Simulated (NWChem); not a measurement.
**HF/def2-SVPD (core potential) run of AgCl (silver chloride)**

Wanted: a geometry optimisation of AgCl (silver chloride). 

The calculation is run with NWChem 7.3.0.

**Measured values to compare with.**

Huber and Herzberg, Constants of Diatomic Molecules quotes, for the gas: bond length 2.28079 Å.

The runs below are set against these values where they give the same quantity.

**1. The structure to begin with**

AgCl has 2 atoms, charge 0, and is taken as a singlet. As SMILES, `[Cl][Ag]`. The coordinates come from a PBE0-D4/def2-TZVP relaxation. The run starts from this shape.

Bond lengths: Cl1–Ag2 2.286 Å.

**2. A geometry optimisation at HF/def2-SVPD (core potential)**

File agcl.nw:

```
start agcl
title "AgCl"
memory total 2200 mb
charge 0

geometry units angstrom
  Cl     0.987600    -0.377500     0.491000
  Ag    -0.958100     0.317400    -0.487000
end

basis "ao basis" spherical bse
  * library def2-SVPD
end

ecp bse
  Ag library def2-SVPD
end

scf
  thresh 1e-08
  maxiter 80
  print low
end

driver
  tight
  maxiter 40
end

task scf optimize
```

Run with:

```sh
$ nwchem agcl.nw > agcl.out
```

What it wrote:

```text
[...]
 Group name             C4v
[...]
  functions       =    61
[...]
  wavefunction    = RHF
[...]
         Total SCF energy =   -605.491179121801
[...]
@    0    -605.49117912  0.0D+00  0.02723  0.02723  0.00000  0.00000      5.6
[...]
         Total SCF energy =   -605.492727945713
[...]
@    1    -605.49400152 -2.8D-03  0.00364  0.00364  0.05558  0.09627     13.1
[...]
@    2    -605.49406968 -6.8D-05  0.00007  0.00007  0.01075  0.01863     20.3
[...]
         Total SCF energy =   -605.494069694020
[...]
         Total SCF energy =   -605.494069694020
[...]
@    3    -605.49406969 -1.3D-08  0.00000  0.00000  0.00020  0.00035     23.9
[...]
         Total SCF energy =   -605.494069699759
      One-electron energy =  -1039.221359618143
      Two-electron energy =    362.740641222207
 Nuclear repulsion energy =     70.986648696178
        Time for solution =      1.7s
 Line search:
[...]
         Total SCF energy =   -605.494069699759
[...]
                         RHF ENERGY GRADIENTS
    atom               coordinates                        gradient
                 x          y          z           x          y          z
   1 Cl      0.000000   0.000000   3.287490    0.000000   0.000000  -0.000000
   2 Ag      0.000000   0.000000  -1.262662    0.000000   0.000000   0.000000
[...]
@    4    -605.49406970 -5.7D-09  0.00000  0.00000  0.00001  0.00001     26.8
[...]
      Optimization converged
[...]
@    4    -605.49406970 -5.7D-09  0.00000  0.00000  0.00001  0.00001     26.8
[...]
```

It took 28 s on 1 thread of Intel Xeon 6975P-C (Granite Rapids), shared host; peak memory 0.1 GiB.

The path in brief:

| step | energy from the first frame kept (eV) |
| --- | --- |
| 0 | 0.0000 |
| 1 | -0.0768 |
| 2 | -0.0787 |
| 3 | -0.0787 |
| 4 | -0.0787 |

After the run. Bond lengths: Cl1–Ag2 2.408 Å.

**3. What came out**

Level: HF/def2-SVPD (core potential).

| quantity | value |
| --- | --- |
| total energy at the end | -605.49407 Eh |
| bond length | 2.408 Å |

At the final geometry: Bond lengths: Cl1–Ag2 2.408 Å. The optimisation took 5 steps and changed the energy by -0.079 eV. The measured bond length is 2.281 Å (Huber and Herzberg, Constants of Diatomic Molecules); the computed value is 0.127 Å (6 %) too high.
